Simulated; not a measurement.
**Hg: candidate structures**

2 trial structures of Hg are relaxed, then compared.


Method: DFT PBEsol, scalar-relativistic, plane waves, PAW.

## (1) The starting structure

It takes space group I4_1/amd (No. 141, tetragonal). Conventional cell: a = 5.860 Å, b = 5.860 Å, c = 3.145 Å, α = 90.00°, β = 90.00°, γ = 90.00°. Around Hg (site symmetry -4m2) lie 6 Hg at 3.03 to 3.15 Å.

As a file:

```
CELL_PARAMETERS angstrom
-2.92975 2.92975 1.57255
2.92975 -2.92975 1.57255
2.92975 2.92975 -1.57255
ATOMIC_POSITIONS crystal
Hg 0.75000 0.25000 0.50000
Hg 0.00000 0.00000 0.00000
```

This is candidate A: structure listed in a database for this formula (I4_1/amd, No. 141).

## (2) Probe: one point at the start (candidate A)

The input, input.yaml:

```yaml
crystal:
  lattice:
    - [-2.92975414, 2.92975414, 1.57255255]
    - [2.92975414, -2.92975414, 1.57255255]
    - [2.92975414, 2.92975414, -1.57255255]
  atoms:
    - { symbol: Hg, position: [0.75, 0.25, 0.5] }
    - { symbol: Hg, position: [0.0, 0.0, 0.0] }
basis:
  ecutwfc: 420
kpoints:
  mp_grid: { grid: [6, 6, 6] }
hamiltonian:
  xc: pbesol
scf:
  occupations: { method: gaussian, width: 0.1 }
  lower_state_search: "off"
output:
  forces: true
  stress: true
  eigenvalues: true
```

Output (excerpt; [...] marks lines left out):

```text
Warning: RAYON_NUM_THREADS=1 ignored (pool sized by the plan → 1); use --threads N
[...]
Pseudopotentials: kind: paw
Pseudopotential: Hg, paw, valence charge 20, recommended cutoff 420 eV (normal), Hg.paw
Functional definition: PBEsol
[...]
Crystal: 2 atoms, lattice volume = 53.992 Å³
Basis set: ecut = 420 eV, 1061 PW (Γ), exchange–correlation on 60×60×60 points (8 copies of the dense FFT grid, shifted against one another)
Bands: 24, of which v1, the nominal top of the filled ones, is band 20 counted from 1 (19 counted from 0)
Symmetry: 16 space group operations
Space group: I41/amd (ITA 141), of the structure as read, at distance tolerance 3.8e-5 Å
k-points: 30 of 216
[...]
SCF iter   6: F=-27335.986888 eV  HF=-27335.986888 eV  |F-HF|=7.85e-9  |Δ(HF+E_count)|=   1.55e-7  Δρ=7.01e-6  dr2=2.41e-8  ethr=2.50e-10  ⟨swp⟩=5.4  Hψ=2910  notcnv=0
[...]
SCF converged after 6 iterations
Free energy (F): -27335.986888 eV
[...]
E sigma→0 (E₀):  -27335.983439 eV
Entropy (-TS):   -0.006897 eV (-3.449 meV/atom)
Fermi energy:    12.374473 eV
[...]
--- Forces (eV/Å), atoms counted from 1 ---
  atom   1  Hg     0.00000000     0.00000000     0.00000000
  atom   2  Hg    -0.00000000     0.00000000    -0.00000000
[...]
--- Stress (GPa, compression-positive) ---
       -2.972087      -0.000000      -0.000000
       -0.000000      -2.972087       0.000000
       -0.000000       0.000000      -2.564685
  P = ⅓ Tr σ = -2.8363 GPa (-28.363 kbar)
--- Band table (eV; the first three rows and the last of 30) ---
[... band rows left out ...]
[...]
```

It took 0.98 s on 1 thread of an x86-64 CPU, shared host; peak memory 0.34 GiB.

Read-out: pressure -2.8 GPa, largest force 0.00 eV/Å, gap on this mesh none (metal). The gap decides the next run's mesh: 20×20×20 points.

## (3) The relaxation (candidate A)

Edit input.yaml of step 2 so:

```diff
@@ -11,3 +11,3 @@
 kpoints:
-  mp_grid: { grid: [6, 6, 6] }
+  mp_grid: { grid: [20, 20, 20] }
 hamiltonian:
@@ -16,3 +16,2 @@
   occupations: { method: gaussian, width: 0.1 }
-  lower_state_search: "off"
 output:
@@ -21 +20,6 @@
   eigenvalues: true
+relax:
+  adjacent_minimum: "off"
+  f_tol: 0.01
+  max_steps: 80
+  cell: { stress_tol: 0.05 }
```

Output:

```text
Warning: RAYON_NUM_THREADS=1 ignored (pool sized by the plan → 1); use --threads N
Engine: dft, x86_64-unknown-linux-gnu
[... 3 set-up lines as earlier in the session ...]
  exchange = pbesol_x
  correlation = pbesol_c
Crystal: 2 atoms, lattice volume = 53.992 Å³
Basis set: ecut = 420 eV, 1061 PW (Γ), exchange–correlation on 60×60×60 points (8 copies of the dense FFT grid, shifted against one another)
Bands: 24, of which v1, the nominal top of the filled ones, is band 20 counted from 1 (19 counted from 0)
[... 2 set-up lines as earlier in the session ...]
k-points: 641 of 8000
Non-local potential: Hg, projectors of the file, l = 0: 3, l = 1: 2, l = 2: 2, l = 3: 1
PAW form: soft (Blöchl's): semilocal exchange-correlation on the pseudo side does not see the compensation charge
PAW frozen core: Hg, regenerated for the run's functional, and the local potential with it (the file was generated under x = pbe(κ = 0.804, μ = 0.2195149727645171), c = pbe(β = 0.06672455060314922))
PAW one-centre angular grid: Hg, 590 points (default); XC on 64 Gauss nodes
Initial density: superposition of atomic densities (neutral atoms: chi_scale 0, normalization atom), corrected by the library's trained network
Initial wavefunctions: pseudopotential atomic-orbital guess
Functional: x = pbesol(κ = 0.804, μ = 0.12345679012345678), c = pbesol(β = 0.046)
SCF iter   1: F=—  HF=-27335.980821 eV  |F-HF|=—  |Δ(HF+E_count)|=         —  Δρ=3.16e-3  dr2=6.07e-3  ethr=1.77e-3  ⟨swp⟩=5.8  Hψ=59552  notcnv=0
preconditioner: auto → Kerker (q_TF=auto, 2.595 Å⁻¹)  [metal: Δε(μ)=0.006 eV  Ē_g=10.856 eV  σ=0.100 eV  W_gap=0.03  n_scr=16 (ndim 8)  ℏωp=24.8 eV  f_vac=0.001  D(μ)=0.65/eV (n_scr^D=0)]
SCF iter   2: F=—  HF=-27335.980453 eV  |F-HF|=—  |Δ(HF+E_count)|=   3.68e-4  Δρ=1.37e-3  dr2=1.17e-3  ethr=1.52e-5  ⟨swp⟩=2.1  Hψ=26583  notcnv=0
SCF iter   3: F=—  HF=-27335.980106 eV  |F-HF|=—  |Δ(HF+E_count)|=   3.47e-4  Δρ=3.62e-4  dr2=5.03e-5  ethr=2.92e-6  ⟨swp⟩=2.0  Hψ=21677  notcnv=0
SCF iter   4: F=—  HF=-27335.980111 eV  |F-HF|=—  |Δ(HF+E_count)|=   5.73e-6  Δρ=7.39e-5  dr2=1.86e-6  ethr=1.26e-7  ⟨swp⟩=2.2  Hψ=24502  notcnv=0
SCF iter   5: F=—  HF=-27335.980112 eV  |F-HF|=—  |Δ(HF+E_count)|=   2.84e-7  Δρ=1.90e-5  dr2=2.83e-7  ethr=4.66e-9  ⟨swp⟩=2.1  Hψ=24155  notcnv=0
SCF iter   6: F=-27335.980112 eV  HF=-27335.980112 eV  |F-HF|=7.60e-9  |Δ(HF+E_count)|=   2.89e-8  Δρ=5.11e-6  dr2=1.46e-8  ethr=2.50e-10  ⟨swp⟩=4.3  Hψ=51589  notcnv=0
SCF 1 converged in 6 iterations: F = -27335.980112 eV  dr2 = 1.46e-8
relax step   1: F+E_penalty+E_count = -27335.98011165 eV  Δ(F+E_penalty+E_count) = +0.000e0 eV  max|allowed force component| = 3.469e-18 eV/Å  Δτ_max = 0.0000 Å  P = -2.340 GPa  Ω = 53.992 Å³  (6 SCF iters, dr2 threshold 1.00e-7 eV, accepted)
Crystal: 2 atoms, lattice volume = 50.756 Å³
Basis set: ecut = 420 eV, 973 PW (Γ), exchange–correlation on 60×60×60 points (8 copies of the dense FFT grid, shifted against one another)
Initial density: handed on by an earlier stage of this run
Initial wavefunctions: those handed on with the density
iter 1 solved again at ethr=1.26e-5 eV; its pass at ethr=3.10e-3 eV (dr2=5.03e-3 eV) is discarded
SCF iter   1: F=—  HF=-27336.015421 eV  |F-HF|=—  |Δ(HF+E_count)|=         —  Δρ=2.78e-3  dr2=5.23e-3  ethr=1.26e-5  ⟨swp⟩=1.0  Hψ=84049  notcnv=0
preconditioner: auto → Kerker (q_TF=auto, 2.622 Å⁻¹)  [metal: Δε(μ)=0.004 eV  Ē_g=11.211 eV  σ=0.100 eV  W_gap=0.02  n_scr=16 (ndim 8)  ℏωp=25.5 eV  f_vac=0.000  D(μ)=0.66/eV (n_scr^D=0)]
SCF iter   2: F=—  HF=-27336.014265 eV  |F-HF|=—  |Δ(HF+E_count)|=   1.16e-3  Δρ=1.45e-3  dr2=1.50e-3  ethr=1.26e-5  ⟨swp⟩=1.7  Hψ=19754  notcnv=0
SCF iter   3: F=—  HF=-27336.013847 eV  |F-HF|=—  |Δ(HF+E_count)|=   4.19e-4  Δρ=4.05e-4  dr2=7.98e-5  ethr=3.75e-6  ⟨swp⟩=2.1  Hψ=21264  notcnv=0
SCF iter   4: F=—  HF=-27336.013860 eV  |F-HF|=—  |Δ(HF+E_count)|=   1.37e-5  Δρ=8.73e-5  dr2=4.25e-6  ethr=1.99e-7  ⟨swp⟩=2.4  Hψ=26306  notcnv=0
SCF iter   5: F=—  HF=-27336.013862 eV  |F-HF|=—  |Δ(HF+E_count)|=   1.87e-6  Δρ=2.76e-5  dr2=3.68e-7  ethr=1.06e-8  ⟨swp⟩=2.3  Hψ=21267  notcnv=0
SCF iter   6: F=-27336.013862 eV  HF=-27336.013862 eV  |F-HF|=7.35e-9  |Δ(HF+E_count)|=   1.48e-7  Δρ=7.29e-6  dr2=2.65e-8  ethr=5.00e-10  ⟨swp⟩=4.5  Hψ=55452  notcnv=0
SCF 2 converged in 6 iterations: F = -27336.013862 eV  dr2 = 2.65e-8
relax step   2: F+E_penalty+E_count = -27336.01386226 eV  Δ(F+E_penalty+E_count) = -3.375e-2 eV  max|allowed force component| = 8.674e-19 eV/Å  Δτ_max = 0.0000 Å  P = -0.704 GPa  Ω = 50.756 Å³  energy of the carried Pulay correction = +7.130e-4 eV  (6 SCF iters, dr2 threshold 2.00e-7 eV, accepted)
Crystal: 2 atoms, lattice volume = 49.340 Å³
Basis set: ecut = 420 eV, 949 PW (Γ), exchange–correlation on 60×60×60 points (8 copies of the dense FFT grid, shifted against one another)
iter 1 solved again at ethr=3.58e-6 eV; its pass at ethr=3.10e-3 eV (dr2=1.43e-3 eV) is discarded
SCF iter   1: F=—  HF=-27336.018071 eV  |F-HF|=—  |Δ(HF+E_count)|=         —  Δρ=1.39e-3  dr2=1.19e-3  ethr=3.58e-6  ⟨swp⟩=2.1  Hψ=82994  notcnv=0
preconditioner: auto → Kerker (q_TF=auto, 2.635 Å⁻¹)  [metal: Δε(μ)=0.020 eV  Ē_g=11.410 eV  σ=0.100 eV  W_gap=0.11  n_scr=16 (ndim 8)  ℏωp=25.9 eV  f_vac=0.000  D(μ)=0.60/eV (n_scr^D=0)]
SCF iter   2: F=—  HF=-27336.017815 eV  |F-HF|=—  |Δ(HF+E_count)|=   2.56e-4  Δρ=7.24e-4  dr2=3.33e-4  ethr=2.98e-6  ⟨swp⟩=1.9  Hψ=21290  notcnv=0
SCF iter   3: F=—  HF=-27336.017724 eV  |F-HF|=—  |Δ(HF+E_count)|=   9.06e-5  Δρ=1.95e-4  dr2=1.85e-5  ethr=8.33e-7  ⟨swp⟩=2.0  Hψ=20867  notcnv=0
SCF iter   4: F=—  HF=-27336.017727 eV  |F-HF|=—  |Δ(HF+E_count)|=   2.43e-6  Δρ=4.63e-5  dr2=9.33e-7  ethr=4.63e-8  ⟨swp⟩=2.4  Hψ=23228  notcnv=0
SCF iter   5: F=-27336.017727 eV  HF=-27336.017727 eV  |F-HF|=5.98e-9  |Δ(HF+E_count)|=   2.56e-7  Δρ=1.37e-5  dr2=8.94e-8  ethr=5.00e-10  ⟨swp⟩=5.0  Hψ=61142  notcnv=0
SCF 3 converged in 5 iterations: F = -27336.017727 eV  dr2 = 8.94e-8
relax step   3: F+E_penalty+E_count = -27336.01772678 eV  Δ(F+E_penalty+E_count) = -3.865e-3 eV  max|allowed force component| = 0.000e0 eV/Å  Δτ_max = 0.0000 Å  P = +0.361 GPa  Ω = 49.340 Å³  energy of the carried Pulay correction = +1.039e-3 eV  (5 SCF iters, dr2 threshold 2.00e-7 eV, accepted)
Crystal: 2 atoms, lattice volume = 49.760 Å³
Basis set: ecut = 420 eV, 941 PW (Γ), exchange–correlation on 60×60×60 points (8 copies of the dense FFT grid, shifted against one another)
iter 1 solved again at ethr=2.19e-7 eV; its pass at ethr=3.10e-3 eV (dr2=8.75e-5 eV) is discarded
SCF iter   1: F=—  HF=-27336.018618 eV  |F-HF|=—  |Δ(HF+E_count)|=         —  Δρ=4.00e-4  dr2=8.81e-5  ethr=2.19e-7  ⟨swp⟩=2.6  Hψ=85606  notcnv=0
preconditioner: auto → Kerker (q_TF=auto, 2.631 Å⁻¹)  [metal: Δε(μ)=0.005 eV  Ē_g=11.379 eV  σ=0.100 eV  W_gap=0.03  n_scr=16 (ndim 8)  ℏωp=25.8 eV  f_vac=0.000  D(μ)=0.58/eV (n_scr^D=0)]
SCF iter   2: F=—  HF=-27336.018602 eV  |F-HF|=—  |Δ(HF+E_count)|=   1.63e-5  Δρ=2.21e-4  dr2=2.70e-5  ethr=2.19e-7  ⟨swp⟩=1.4  Hψ=17880  notcnv=0
SCF iter   3: F=—  HF=-27336.018597 eV  |F-HF|=—  |Δ(HF+E_count)|=   5.10e-6  Δρ=5.81e-5  dr2=1.97e-6  ethr=6.75e-8  ⟨swp⟩=2.1  Hψ=20976  notcnv=0
SCF iter   4: F=-27336.018597 eV  HF=-27336.018597 eV  |F-HF|=8.08e-9  |Δ(HF+E_count)|=   6.24e-8  Δρ=1.49e-5  dr2=1.57e-7  ethr=5.00e-10  ⟨swp⟩=2.3  Hψ=54191  notcnv=0
SCF 4 converged in 4 iterations: F = -27336.018597 eV  dr2 = 1.57e-7
relax step   4: F+E_penalty+E_count = -27336.01859708 eV  Δ(F+E_penalty+E_count) = -8.703e-4 eV  max|allowed force component| = 0.000e0 eV/Å  Δτ_max = 0.0000 Å  P = -0.008 GPa  Ω = 49.760 Å³  energy of the carried Pulay correction = +9.402e-4 eV  (4 SCF iters, dr2 threshold 2.00e-7 eV, accepted)
Crystal: 2 atoms, lattice volume = 49.748 Å³
iter 1 solved again at ethr=9.44e-8 eV; its pass at ethr=3.10e-3 eV (dr2=3.78e-5 eV) is discarded
SCF iter   1: F=—  HF=-27336.018633 eV  |F-HF|=—  |Δ(HF+E_count)|=         —  Δρ=8.81e-5  dr2=2.88e-6  ethr=9.44e-8  ⟨swp⟩=2.4  Hψ=73726  notcnv=0
preconditioner: auto → Kerker (q_TF=auto, 2.631 Å⁻¹)  [metal: Δε(μ)=0.002 eV  Ē_g=11.379 eV  σ=0.100 eV  W_gap=0.01  n_scr=16 (ndim 8)  ℏωp=25.8 eV  f_vac=0.000  D(μ)=0.57/eV (n_scr^D=0)]
SCF iter   2: F=—  HF=-27336.018634 eV  |F-HF|=—  |Δ(HF+E_count)|=   1.68e-6  Δρ=5.58e-5  dr2=1.29e-6  ethr=7.20e-9  ⟨swp⟩=1.4  Hψ=15866  notcnv=0
SCF iter   3: F=—  HF=-27336.018634 eV  |F-HF|=—  |Δ(HF+E_count)|=   2.77e-8  Δρ=1.15e-5  dr2=9.77e-8  ethr=3.24e-9  ⟨swp⟩=1.0  Hψ=15440  notcnv=0
SCF iter   4: F=-27336.018634 eV  HF=-27336.018634 eV  |F-HF|=3.55e-9  |Δ(HF+E_count)|=   1.42e-8  Δρ=3.87e-6  dr2=9.39e-9  ethr=3.95e-11  ⟨swp⟩=3.1  Hψ=62539  notcnv=0
SCF 5 converged in 4 iterations: F = -27336.018634 eV  dr2 = 9.39e-9
relax step   5: F+E_penalty+E_count = -27336.01863421 eV  Δ(F+E_penalty+E_count) = -3.713e-5 eV  max|allowed force component| = 0.000e0 eV/Å  Δτ_max = 0.0000 Å  P = -0.002 GPa  Ω = 49.748 Å³  energy of the carried Pulay correction = +9.430e-4 eV  (4 SCF iters, dr2 threshold 1.58e-8 eV, accepted)
Initial wavefunctions: pseudopotential atomic-orbital guess (no wavefunctions were taken with the density)
iter 1 solved again at ethr=1.03e-8 eV; its pass at ethr=3.10e-3 eV (dr2=4.10e-6 eV) is discarded
SCF iter   1: F=—  HF=-27336.017619 eV  |F-HF|=—  |Δ(HF+E_count)|=         —  Δρ=1.89e-4  dr2=2.90e-6  ethr=1.03e-8  ⟨swp⟩=3.7  Hψ=101995  notcnv=0
SCF iter   2: F=—  HF=-27336.017620 eV  |F-HF|=—  |Δ(HF+E_count)|=   1.13e-6  Δρ=9.68e-5  dr2=6.74e-7  ethr=7.25e-9  ⟨swp⟩=2.0  Hψ=28194  notcnv=0
SCF iter   3: F=—  HF=-27336.017621 eV  |F-HF|=—  |Δ(HF+E_count)|=   5.79e-7  Δρ=1.41e-5  dr2=2.14e-8  ethr=1.68e-9  ⟨swp⟩=2.6  Hψ=28248  notcnv=0
SCF iter   4: F=—  HF=-27336.017621 eV  |F-HF|=—  |Δ(HF+E_count)|=   1.28e-8  Δρ=8.69e-7  dr2=2.43e-10  ethr=5.34e-11  ⟨swp⟩=2.0  Hψ=23020  notcnv=0
SCF iter   5: F=-27336.017621 eV  HF=-27336.017621 eV  |F-HF|=0.00e0  |Δ(HF+E_count)|=  1.60e-10  Δρ=1.77e-7  dr2=1.70e-11  ethr=1.00e-12  ⟨swp⟩=5.5  Hψ=64854  notcnv=0
SCF 6 converged in 5 iterations: F = -27336.017621 eV  dr2 = 1.70e-11
relax step   6: F+E_penalty+E_count = -27336.01762073 eV  Δ(F+E_penalty+E_count) = +1.013e-3 eV  max|allowed force component| = 0.000e0 eV/Å  Δτ_max = 0.0000 Å  P = +0.000 GPa  Ω = 49.748 Å³  stress off target by 9.73e-3 GPa  SCF on the basis re-selected at this cell (its energy is not comparable with the rows above)  (5 SCF iters)
basis re-selected at this cell: Δ(F+E_penalty+E_count) = +1.013e-3 eV, ΔP = +0.002 GPa vs the last step (what re-selecting the basis moved, of the pressure what is left beyond the Pulay correction that the steps carried, after the strain that the cell walked since its last selection, with what the two solves' SCF thresholds leave and, on support functions, any second-order correction that the steps lacked; it is no measure of the basis error at this ecutwfc). This SCF's stress stands 9.73e-3 GPa from its target on what of the cell is left free (relax.cell.stress_tol is 5.00e-2 GPa) and its largest allowed force component is 0.00e0 eV/Å (relax.f_tol is 1.00e-2 eV/Å): within both
SCF converged after 5 iterations
Free energy (F): -27336.017621 eV
Harris-Foulkes:  -27336.017621 eV  (|F-HF|=0.00e0)
Internal energy: -27336.014772 eV  (E = F + TS)
E sigma→0 (E₀):  -27336.016197 eV
Entropy (-TS):   -0.002848 eV (-1.424 meV/atom)
Fermi energy:    13.721111 eV
--- Per-component energies (eV) ---
  E_band       = -820.430688
  E_kinetic    = 1208.920067
  E_local      = -5271.690970  (includes V_loc(G=0)·N_el)
  E_nonlocal   = 151.930905
  E_hartree    = 2251.808090
  E_xc         = -438.225336
  E_vxc        = -523.792891  (∫ρ·V_xc dr)
  E_paw        = -19601.878696  (= ΣΔE_a)
  E_vpaw       = -889.415808  (= ΣTr[D̂ρ^β])
  E_aug_tail   = 0.001780  (compensation charges beyond the density's cutoff)
  E_ewald      = -5637.537915
  E_core_change = 0.657303  (= ΣΔE_core)
  E_smearing   = -0.002848  (= −TS)
  E_closure    = -0.000000  (closes the sum)
  Σ components = -27336.017621   (vs F -27336.017621, Δ=0.00e0)
--- Forces (eV/Å), atoms counted from 1 ---
  atom   1  Hg     0.00000000     0.00000000     0.00000000
  atom   2  Hg     0.00000000     0.00000000     0.00000000
  max |Σ_I F_I| component: 0.00e0 eV/Å
--- Stress (GPa, compression-positive) ---
        0.005061      -0.000000      -0.000000
       -0.000000       0.005061       0.000000
       -0.000000      -0.000000      -0.009732
  P = ⅓ Tr σ = 0.0001 GPa (0.001 kbar)
--- Band table (eV; the first three rows and the last of 641) ---
  k-point 0: bands = ["-101.1784", "-101.1753", "-49.5852", "-49.5852", "-49.5407", "-49.5397", "-49.5382", "-49.5382", "4.8488", "5.7611", "5.8678", "5.9021", "6.0655", "7.4411", "7.4411", "7.4689", "7.4689", "7.8491", "8.3286", "15.1311", "15.3551", "15.3551", "21.5058", "24.5002"]
  k-point 1: bands = ["-101.1784", "-101.1754", "-49.5849", "-49.5849", "-49.5413", "-49.5396", "-49.5385", "-49.5378", "4.8739", "5.7698", "5.8795", "5.9000", "6.0644", "7.4366", "7.4431", "7.4715", "7.4721", "7.8408", "8.3081", "14.4304", "15.4070", "16.0179", "21.5916", "24.3320"]
  k-point 2: bands = ["-101.1783", "-101.1754", "-49.5842", "-49.5841", "-49.5428", "-49.5395", "-49.5394", "-49.5372", "4.9486", "5.7959", "5.8918", "5.9161", "6.0619", "7.4220", "7.4489", "7.4786", "7.4816", "7.8165", "8.2497", "13.6165", "15.5602", "16.7139", "21.8534", "23.9058"]
  k-point 640: bands = ["-101.1769", "-101.1769", "-49.5897", "-49.5897", "-49.5402", "-49.5402", "-49.5342", "-49.5342", "5.7286", "5.7286", "6.0921", "6.0921", "7.1545", "7.1545", "7.4839", "7.4839", "7.5164", "7.5164", "11.1297", "11.1297", "11.7476", "11.7476", "25.1068", "25.1068"]
--- Relaxed structure (5 steps of the walk, 5 accepted, 1 SCFs on fresh bases) ---
  F+E_penalty+E_count = -27336.01762073 eV   max|allowed force component| = 0.000e0 eV/Å   (the final SCF, on the basis selected at the relaxed cell)
  cell:  # Å, volume = 49.7476 Å³
    - [-2.8794447781126484, 2.8794447781126484, 1.5000114994212097]
    - [2.8794447781126484, -2.8794447781126484, 1.5000114994212097]
    - [2.8794447781126484, 2.8794447781126484, -1.5000114994212097]
  atoms:
    - { symbol: Hg, position: [0.75, 0.25, 0.5] }
    - { symbol: Hg, position: [-1.2753694567540794e-34, -1.6245968096526127e-34, -4.313984947570118e-35] }
```

It took 1.7 min on 1 thread of an x86-64 CPU, shared host; peak memory 0.87 GiB.

Relaxation path:

```csv
step,E - E(step 1) (eV/cell),largest force component (eV/Å),pressure (GPa),volume (Å³)
1,0.0000,0.0000,-2.34,53.99
2,-0.0338,0.0000,-0.70,50.76
3,-0.0376,0.0000,0.36,49.34
4,-0.0385,0.0000,-0.01,49.76
5,-0.0385,0.0000,0.00,49.75
6,-0.0375,0.0000,0.00,49.75
```

Step 1 is the start. Step 6 repeats the geometry before it on a plane-wave basis chosen anew for that cell, so its energy need not be comparable with the rows above.

Lengths and angles in the start's conventional setting:

|  | before | after | change |
| --- | --- | --- | --- |
| a (Å) | 5.860 | 5.759 | -1.7 % |
| b (Å) | 5.860 | 5.759 | -1.7 % |
| c (Å) | 3.145 | 3.000 | -4.6 % |
| volume (Å³/atom) | 27.00 | 24.87 | -7.9 % |
| shortest distance (Å) | 3.033 | 2.976 | -1.9 % |
| space group (0.01 Å) | I4_1/amd | I4_1/amd | same |

Forces and stress were held to the start's 16 operations: a distortion of lower symmetry was not tested.

## (4) Relaxation repeated from the new cell (candidate A)

Edit input.yaml of step 3 so:

```diff
@@ -2,5 +2,5 @@
   lattice:
-    - [-2.92975414, 2.92975414, 1.57255255]
-    - [2.92975414, -2.92975414, 1.57255255]
-    - [2.92975414, 2.92975414, -1.57255255]
+    - [-2.8794447781, 2.8794447781, 1.5000114994]
+    - [2.8794447781, -2.8794447781, 1.5000114994]
+    - [2.8794447781, 2.8794447781, -1.5000114994]
   atoms:
```

Output (excerpt; [...] marks lines left out):

```text
Warning: RAYON_NUM_THREADS=1 ignored (pool sized by the plan → 1); use --threads N
[...]
[... 3 set-up lines as earlier in the session ...]
[...]
Crystal: 2 atoms, lattice volume = 49.748 Å³
Basis set: ecut = 420 eV, 941 PW (Γ), exchange–correlation on 60×60×60 points (8 copies of the dense FFT grid, shifted against one another)
[...]
[... band rows left out ...]
[...]
--- Relaxed structure (1 steps of the walk, 1 accepted, 1 SCFs on fresh bases) ---
  F+E_penalty+E_count = -27336.01762073 eV   max|allowed force component| = 0.000e0 eV/Å   (the final SCF, on the basis selected at the relaxed cell)
  cell:  # Å, volume = 49.7476 Å³
    - [-2.8794447781, 2.8794447781, 1.5000114994]
    - [2.8794447781, -2.8794447781, 1.5000114994]
    - [2.8794447781, 2.8794447781, -1.5000114994]
  atoms:
    - { symbol: Hg, position: [0.75, 0.25, 0.5] }
    - { symbol: Hg, position: [0.0, 0.0, 0.0] }
```

Run time: 34 s. Hardware: 1 thread of an x86-64 CPU, shared host; peak memory 0.83 GiB.

The steps of the relaxation:

```
step  energy from step 1 (eV/cell)  largest force component (eV/Å)  pressure (GPa)  volume (Å³)
   1                        0.0000                          0.0000            0.00        49.75
   2                        0.0000                          0.0000            0.00        49.75
```

Step 1 is the start. Step 2 repeats the geometry before it on a plane-wave basis chosen anew for that cell, so its energy need not be comparable with the rows above.

Lengths and angles in the start's conventional setting:

|  | before | after | change |
| --- | --- | --- | --- |
| a (Å) | 5.759 | 5.759 | 0.0 % |
| b (Å) | 5.759 | 5.759 | 0.0 % |
| c (Å) | 3.000 | 3.000 | 0.0 % |
| volume (Å³/atom) | 24.87 | 24.87 | 0.0 % |
| shortest distance (Å) | 2.976 | 2.976 | 0.0 % |
| space group (0.01 Å) | I4_1/amd | I4_1/amd | same |

Forces and stress were held to the start's 16 operations: a distortion of lower symmetry was not tested.

## (5) Candidate B: bcc type (Im-3m, No. 229)

The structure is cubic, space group Im-3m (No. 229). The conventional cell has a = 4.117 Å, b = 4.117 Å, c = 4.117 Å, α = 90.00°, β = 90.00°, γ = 90.00°. Hg (site symmetry m-3m) has 8 Hg at 3.57 Å as nearest neighbours.

```
CELL_PARAMETERS angstrom
-2.05843 2.05843 2.05843
2.05843 -2.05843 2.05843
2.05843 2.05843 -2.05843
ATOMIC_POSITIONS crystal
Hg 0.00000 0.00000 0.00000
```

## (6) Probe: one point at the start (candidate B)

The input, input.yaml:

```yaml
crystal:
  lattice:
    - [-2.0584332789, 2.0584332789, 2.0584332789]
    - [2.0584332789, -2.0584332789, 2.0584332789]
    - [2.0584332789, 2.0584332789, -2.0584332789]
  atoms:
    - { symbol: Hg, position: [0.0, 0.0, 0.0] }
basis:
  ecutwfc: 420
kpoints:
  mp_grid: { grid: [6, 6, 6] }
hamiltonian:
  xc: pbesol
scf:
  occupations: { method: gaussian, width: 0.1 }
  lower_state_search: "off"
output:
  forces: true
  stress: true
  eigenvalues: true
```

Output (excerpt; [...] marks lines left out):

```text
Warning: RAYON_NUM_THREADS=1 ignored (pool sized by the plan → 1); use --threads N
[...]
[... 3 set-up lines as earlier in the session ...]
[...]
Crystal: 1 atoms, lattice volume = 34.888 Å³
Basis set: ecut = 420 eV, 675 PW (Γ), exchange–correlation on 48×48×48 points (8 copies of the dense FFT grid, shifted against one another)
[...]
--- Forces (eV/Å), atoms counted from 1 ---
  atom   1  Hg    -0.00000000     0.00000000     0.00000000
[...]
--- Stress (GPa, compression-positive) ---
       -2.696344      -0.000000       0.000000
       -0.000000      -2.696344      -0.000000
       -0.000000       0.000000      -2.696344
  P = ⅓ Tr σ = -2.6963 GPa (-26.963 kbar)
--- Band table (eV; the first three rows and the last of 16) ---
  k-point 0: bands = ["-105.7969", "-54.1867", "-54.1867", "-54.1867", "1.8438", "2.1687", "2.1687", "2.1687", "2.5770", "2.5770", "19.9797", "19.9797", "19.9797", "21.6482"]
[...]
```

Wall time 0.39 s (1 thread of an x86-64 CPU, shared host); peak memory 0.29 GiB.

The probe gives pressure -2.7 GPa, largest force 0.00 eV/Å, gap on this mesh none (metal). By this gap the next run takes a mesh of 18×18×18.

(Part 1 of 3 ends here.)
